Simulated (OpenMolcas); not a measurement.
# Eu²⁺ among point charges: CASSCF levels and susceptibility

How does a field of 2 point charges split the states of Eu²⁺, and what χT follows?

Program: OpenMolcas 26.06. Level of theory: state-averaged CASSCF, spin-orbit coupling by RASSI with atomic mean-field integrals. These are calculated values, not measurements, unless marked.

## (1) The system

| Item | Value |
| --- | --- |
| Species | Eu²⁺ (europium, Z = 63, 61 electrons) |
| Basis | ANO-RCC-VDZP [7s6p4d2f1g], 68 functions |
| Scalar Hamiltonian | DKH2, point nucleus |
| Inactive shells | 1s 2s 2p 3s 3p 3d 4s 4p 4d 5s 5p |
| Active space | 7 electrons in 7 orbitals (4f) |
| Some configurations of this space | 4f7 |
| Orbitals | optimised for the highest spin of each parity, averaged over all roots |

Outer shells as boxes (Hund's rule):

4f7
```
4f [↑ ][↑ ][↑ ][↑ ][↑ ][↑ ][↑ ]
```

The ion sits among 2 point charges of -1 e arranged as a linear pair (D∞h), 2.84 Å from the ion.

Each step is its own input file, run in one work folder so that later steps find the files of earlier ones. Labels, J, g values, rates, χT and fits are worked out afterwards by a script from the matrices that RASSI stores. The input lists half of the charges; inversion (Group=XYZ) makes the rest.

## (2) Basis and integrals

Input file a.inp:

```
&GATEWAY
Coord
1

Eu 0.0 0.0 0.0
Basis=ANO-RCC-VDZP
Group=XYZ
NoMove
AngMom=0.0 0.0 0.0
AMFI
XField
1 Angstrom 0
0.000000 0.000000 2.840000 -1.000000
&SEWARD
```

The run is started by

```bash
$ OMP_NUM_THREADS=1 MOLCAS_MEM=2252 MOLCAS_PROJECT=a pymolcas a.inp > a.log
```

Log:

```text
Basis set label: EU.ANO-RCC...7S6P4D2F1G.

      Electronic valence basis set:
      ------------------
      Associated Effective Charge  63.000000 au
      Associated Actual Charge     63.000000 au
      Nuclear Model: Point charge

      Shell  nPrim  nBasis  Cartesian Spherical Contaminant
         s      25       7        X
         p      22       6        X
         d      15       4                 X
         f      11       2                 X
         g       4       1                 X
                  Relativistic Douglas-Kroll-Hess integrals:
                    - DKH order of Hamiltonian: 2
                    - DKH order of Properties : 0
                  Atomic mean-field integrals
```

## (3) Reference wave functions, octets of odd parity, 1 root

Input file a.inp:

```
&RASSCF
FileOrb=start.orb
Symmetry=2
Spin=8
nActEl=7 0 0
Inactive=15 12
Ras2=0 7
CIRoot=1 1 1
SDav=1
CIMx=300
Iter=120 100
PrWF=0.3
OrbListing=Nothing
MaxOrb=0
>>> COPY $Project.JobIph JOB001
```

start.orb holds the contracted functions of the basis, ordered by shell, or the orbitals of the step before.

Log, cut to the lines that bear on the results:

```text
[...]
      Number of active orbitals                  7
[...]
      Spin quantum number                      3.5
[...]
      Active orbitals                            0   7
[...]
      Number of CSFs                             1
      Number of root(s) required                 1
[...]
      Convergence after 10 iterations
[...]
      Natural orbitals and occupation numbers for root  1
      sym 2:   1.000000   1.000000   1.000000   1.000000   1.000000   1.000000   1.000000
::    RASSCF root number  1 Total energy: -10835.11758875
```

## (4) CASSCF: sextets of odd parity, 48 roots

Input file a.inp:

```
&RASSCF
FileOrb=start.orb
Symmetry=2
Spin=6
nActEl=7 0 0
Inactive=15 12
Ras2=0 7
CIRoot=48 48 1
SDav=48
CIMx=300
Iter=120 100
PrWF=0.3
OrbListing=Nothing
MaxOrb=0
CIOnly
>>> COPY $Project.JobIph JOB002
```

The run is started by

```bash
$ OMP_NUM_THREADS=1 MOLCAS_MEM=2252 MOLCAS_PROJECT=a pymolcas a.inp > a.log
```

Log, cut to the lines that bear on the results:

```text
[...]
      Number of active orbitals                  7
[...]
      Spin quantum number                      2.5
[...]
      Active orbitals                            0   7
[...]
      Number of CSFs                            48
      Number of root(s) required                48
[...]
      Natural orbitals and occupation numbers for root  1
      sym 2:   1.000000   1.000000   1.000000   1.000000   1.000000   1.000000   1.000000
      Natural orbitals and occupation numbers for root  2
      sym 2:   1.022282   0.999605   1.003035   0.972937   0.979053   1.001746   1.021342
      Natural orbitals and occupation numbers for root  3
      sym 2:   1.021342   0.999605   0.979053   0.972937   1.003035   1.001746   1.022282
::    RASSCF root number  1 Total energy: -10834.94839169
::    RASSCF root number  2 Total energy: -10834.94802245
::    RASSCF root number  3 Total energy: -10834.94802245
[...]
::    RASSCF root number 27 Total energy: -10834.84410176
::    RASSCF root number 28 Total energy: -10834.84344672
::    RASSCF root number 29 Total energy: -10834.84344621
::    RASSCF root number 30 Total energy: -10834.84344621
```

CIOnly: the orbitals of an earlier block are kept, and only the CI is solved.

## (5) State interaction with spin-orbit coupling

Input file a.inp:

```
&RASSI
NrOfJobIphs=2 1 21
1
1 2 3 4 5 6 7 8 9 10 11 12 13 14 15 16 17 18 19 20 21
IphNames
JOB001
JOB002
EJob
SpinOrbit
DIPRint=1.0
SOCoupling=1000.0
Subsets=2
Property=9
'ANGMOM' 1 'ANGMOM' 2 'ANGMOM' 3 'MLTPL  1' 1 'MLTPL  1' 2 'MLTPL  1' 3
'AMFI' 1 'AMFI' 2 'AMFI' 3
SOProperty=3
'ANGMOM' 1 'ANGMOM' 2 'ANGMOM' 3
```

Log:

```text
SPIN-FREE ENERGIES:
  (Shifted by EMIN (a.u.) =     -10835.1175887487)

 SF State       Relative EMIN(au)   Rel lowest level(eV)    D:o, cm**(-1)      L_eff

     1             0.0000000000        0.0000000000              0.0000         0.0
     2             0.1691970629        4.6040866295          37134.4630         1.0
     3             0.1695663028        4.6141341611          37215.5018         1.0
     4             0.1695663028        4.6141341611          37215.5018         1.0
     5             0.1808103754        4.9201009628          39683.2905         6.0
     6             0.1808103754        4.9201009628          39683.2905         6.0
     7             0.1809830849        4.9248006268          39721.1958         6.0
     8             0.1809830849        4.9248006268          39721.1958         6.0
     9             0.1811792228        4.9301378117          39764.2431         6.0
    10             0.1811792228        4.9301378117          39764.2431         6.0
    11             0.1813808751        4.9356250509          39808.5007         6.0
    12             0.1813808751        4.9356250509          39808.5007         6.0
    13             0.1815616578        4.9405443986          39848.1779         6.0
    14             0.1815616578        4.9405443986          39848.1779         6.0
    15             0.1816900422        4.9440379157          39876.3550         6.0
    16             0.1816900422        4.9440379157          39876.3550         6.0
    17             0.1817361978        4.9452938719          39886.4850         6.0
    18             0.2029732853        5.5231844627          44547.4870         2.0
    19             0.2033020420        5.5321303896          44619.6407         2.0
    20             0.2033020420        5.5321303896          44619.6407         2.0
    21             0.2039714783        5.5503466793          44766.5650         2.0
    22             0.2039714783        5.5503466793          44766.5650         2.0
     Dipole printing threshold changed to   1.00000000E+00
Eigenvalues of complex Hamiltonian:
   -----------------------------------
  (Shifted by EMIN (a.u.) =     -10835.1175887487)

 SO State       Relative EMIN(au)   Rel lowest level(eV)    D:o, cm**(-1)     J-value

     1            -0.0028877661        0.0000000000              0.0000         1.4
     2            -0.0028877661        0.0000000000              0.0000         1.4
     3            -0.0028800880        0.0002089333              1.6852         2.6
     4            -0.0028800880        0.0002089333              1.6852         2.6
     5            -0.0028749663        0.0003482997              2.8092         3.2
     6            -0.0028749663        0.0003482997              2.8092         3.2
     7            -0.0028724047        0.0004180056              3.3714         3.5
     8            -0.0028724047        0.0004180056              3.3714         3.5
     9             0.1652720961        4.5758629622          36906.8238         1.2
    10             0.1652720961        4.5758629622          36906.8238         1.2
    11             0.1657141776        4.5878926114          37003.8494         2.0
    12             0.1657141776        4.5878926114          37003.8494         2.0
    13             0.1662223704        4.6017212417          37115.3849         2.4
    14             0.1662223704        4.6017212417          37115.3849         2.4
    15             0.1672804556        4.6305132084          37347.6077         1.7
    16             0.1672804556        4.6305132084          37347.6077         1.7
    17             0.1674835742        4.6360403456          37392.1871         1.4
    18             0.1674835742        4.6360403456          37392.1871         1.4
    19             0.1679281562        4.6481380379          37489.7616         1.6
    20             0.1679281562        4.6481380379          37489.7616         1.6
    21             0.1682051794        4.6556762239          37550.5611         2.6
    22             0.1682051794        4.6556762239          37550.5611         2.6
    23             0.1688667043        4.6736772344          37695.7491         2.9
    24             0.1688667043        4.6736772344          37695.7491         2.9
    25             0.1690560318        4.6788290983          37737.3017         3.4
    26             0.1690560318        4.6788290983          37737.3017         3.4
    27             0.1806996851        4.9956690451          40292.7882         2.1
    28             0.1806996851        4.9956690451          40292.7882         2.1
    29             0.1807078960        4.9958924759          40294.5903         2.0
    30             0.1807078960        4.9958924759          40294.5903         2.0
    31             0.1807214850        4.9962622497          40297.5727         2.3
    32             0.1807214850        4.9962622497          40297.5727         2.3
    33             0.1807320741        4.9965503945          40299.8967         1.9
    34             0.1807320741        4.9965503945          40299.8967         1.9
    35             0.1807670467        4.9975020486          40307.5724         1.7
    36             0.1807670467        4.9975020486          40307.5724         1.7
    37             0.1808103754        4.9986810820          40317.0819         2.5
    38             0.1808103754        4.9986810820          40317.0819         2.5
    39             0.1809053955        5.0012667100          40337.9364         4.2
    40             0.1809053955        5.0012667100          40337.9364         4.2
    41             0.1809336289        5.0020349792          40344.1329         3.9
Weights of the five most important spin-orbit-free states for each spin-orbit state.

 SO State  Total energy (au)           Spin-free states, spin, and weights
 -------------------------------------------------------------------------------------------------------
    1        -0.002888       1 3.5  0.9834    4 2.5  0.0083    3 2.5  0.0083   22 2.5  0.0000   21 2.5  0.0000
    2        -0.002888       1 3.5  0.9834    4 2.5  0.0083    3 2.5  0.0083   22 2.5  0.0000   21 2.5  0.0000
    3        -0.002880       1 3.5  0.9834    4 2.5  0.0059    3 2.5  0.0059    2 2.5  0.0047   18 2.5  0.0000
    4        -0.002880       1 3.5  0.9834    4 2.5  0.0059    3 2.5  0.0059    2 2.5  0.0047   18 2.5  0.0000
    5        -0.002875       1 3.5  0.9835    2 2.5  0.0078    4 2.5  0.0043    3 2.5  0.0043   20 2.5  0.0000
    6        -0.002875       1 3.5  0.9835    2 2.5  0.0078    4 2.5  0.0043    3 2.5  0.0043   20 2.5  0.0000
    7        -0.002872       1 3.5  0.9835    2 2.5  0.0094    3 2.5  0.0035    4 2.5  0.0035   19 2.5  0.0001
    8        -0.002872       1 3.5  0.9835    2 2.5  0.0094    3 2.5  0.0035    4 2.5  0.0035   19 2.5  0.0001
    9         0.165272       2 2.5  0.5931    3 2.5  0.1611    4 2.5  0.1611   18 2.5  0.0263   19 2.5  0.0184
   10         0.165272       2 2.5  0.5931    3 2.5  0.1611    4 2.5  0.1611   18 2.5  0.0263   20 2.5  0.0184
   11         0.165714       2 2.5  0.3725    3 2.5  0.2733    4 2.5  0.2733   19 2.5  0.0214   20 2.5  0.0214
   12         0.165714       2 2.5  0.3725    3 2.5  0.2733    4 2.5  0.2733   19 2.5  0.0214   20 2.5  0.0214
```

These steps took 42 s in all on 1 thread, shared host.

Spin-free states, with their symmetry labels:

```csv
state,degeneracy,E (cm-1),free-ion L (%)
8Sigma,1,0,S (100)
6Sigma,1,37134,P (100)
6Pi,2,37216,P (100)
6I,2,39683,I (100)
6H,2,39721,I (100)
6Gamma,2,39764,I (100)
6Phi,2,39809,I (100)
6Delta,2,39848,I (100)
6Pi,2,39876,I (100)
6Sigma,1,39886,I (100)
6Sigma,1,44547,D (100)
6Pi,2,44620,D (100)
6Delta,2,44767,D (100)
```

With spin-orbit coupling:

```tsv
E (cm-1)	Degeneracy	2S+1	J	abs mJ (%)	g
0.0	2	8	3.50	7/2 (100)	0.00 0.00 13.98
1.7	2	8	3.50	5/2 (100)	0.00 0.00 9.99
2.8	2	8	3.50	3/2 (100)	0.00 0.00 5.99
3.4	2	8	3.50	1/2 (100)	2.00 7.99 7.99
36907	2	6	2.51	5/2 (100)	0.00 0.00 9.21
37004	2	6	2.42	3/2 (100)	0.00 0.00 4.96
37115	2	6	2.44	1/2 (100)	1.15 4.39 4.39
37348	2	6	1.80	1/2 (100)	2.87 3.68 3.68
37392	2	6	3.50	7/2 (100)	0.00 0.00 11.96
37490	2	6	2.12	3/2 (100)	0.00 0.00 6.91
37551	2	6	3.50	5/2 (100)	0.00 0.00 8.68
37696	2	6	3.20	3/2 (100)	0.00 0.00 6.00
37737	2	6	3.38	1/2 (100)	1.93 6.69 6.69
40293	2	6	6.50	13/2 (100)	0.00 0.00 15.00
40295	2	6	5.55	11/2 (100)	0.00 0.00 10.86
40298	2	6	7.52	15/2 (100)	0.00 0.00 18.84
40300	2	6	4.60	9/2 (100)	0.00 0.00 6.62
40308	2	6	3.61	7/2 (100)	0.00 0.00 2.32
40317	2	6	8.50	17/2 (100)	0.00 0.00 22.01
40338	2	6	7.51	13/2 (100)	0.00 0.00 16.42
40344	2	6	6.55	11/2 (100)	0.00 0.00 12.54
40345	2	6	8.48	15/2 (100)	0.00 0.00 19.18
40353	2	6	5.68	9/2 (100)	0.00 0.00 8.50
40363	2	6	4.80	7/2 (100)	0.00 0.00 4.45
```

Principal g values are given for doublets only; a zero marks a field direction without first-order Zeeman splitting.

Powder χT (cm³ K/mol): 7.65 at 2 K, 7.82 at 5 K, 7.85 at 10 K, 7.86 at 20 K, 7.86 at 50 K, 7.86 at 100 K, 7.86 at 150 K, 7.86 at 200 K, 7.86 at 250 K, 7.86 at 300 K.

Stevens parameters of the J = 7/2 multiplet, 3 cm⁻¹ wide (cm⁻¹): B20 = -9.365e-02.

Orbitals of the lowest block (energies include the constant potential of the surroundings):

```csv
shell,space,energy (hartree),mean occupation,⟨r²⟩ (bohr²)
1s,inactive,-1789.7528,2.000,0.000645
2s,inactive,-298.4377,2.000,0.0106
2p,inactive,-266.2642,6.000,0.00853
3s,inactive,-67.5569,2.000,0.0706
3p,inactive,-57.2702,6.000,0.0707
3d,inactive,-43.2433,10.000,0.0598
4s,inactive,-14.2942,2.000,0.363
4p,inactive,-10.8028,6.000,0.409
4d,inactive,-5.7670,10.000,0.502
4f,RAS2,,7.000,1.02
5s,inactive,-2.1112,2.000,2.25
5p,inactive,-1.1876,6.000,3.06
```

## (6) Summary of results

| quantity | value |
| --- | --- |
| method | CASSCF |
| spin-free ground state | 8Sigma, 1-fold in its orbital part |
| lowest level | 2-fold, g = 0.00, 0.00, 13.98 |
| next level | 1.7 cm⁻¹ |
| χT at 300 K | 7.86 cm³ K/mol |
| effective moment at 300 K | 7.93 μB |

**Reading.** The spin-free ground state (8Sigma) comes to 100 % from free-ion S terms and keeps the highest spin of the shell. The sextets rest on orbitals optimised for another spin in at least one step, which raises them against the optimised states. Not all states of the active space went into the spin-orbit step. Terms of lower spin are left out of the spin-orbit mixing, so the small splitting that they give the half-filled shell's ground term is missing or unsound. High states of lower spin are left out of the spin-orbit mixing, and CASSCF puts spin-flip levels too high. Point charges carry no covalency, so the field is a model and not that of real ligands.
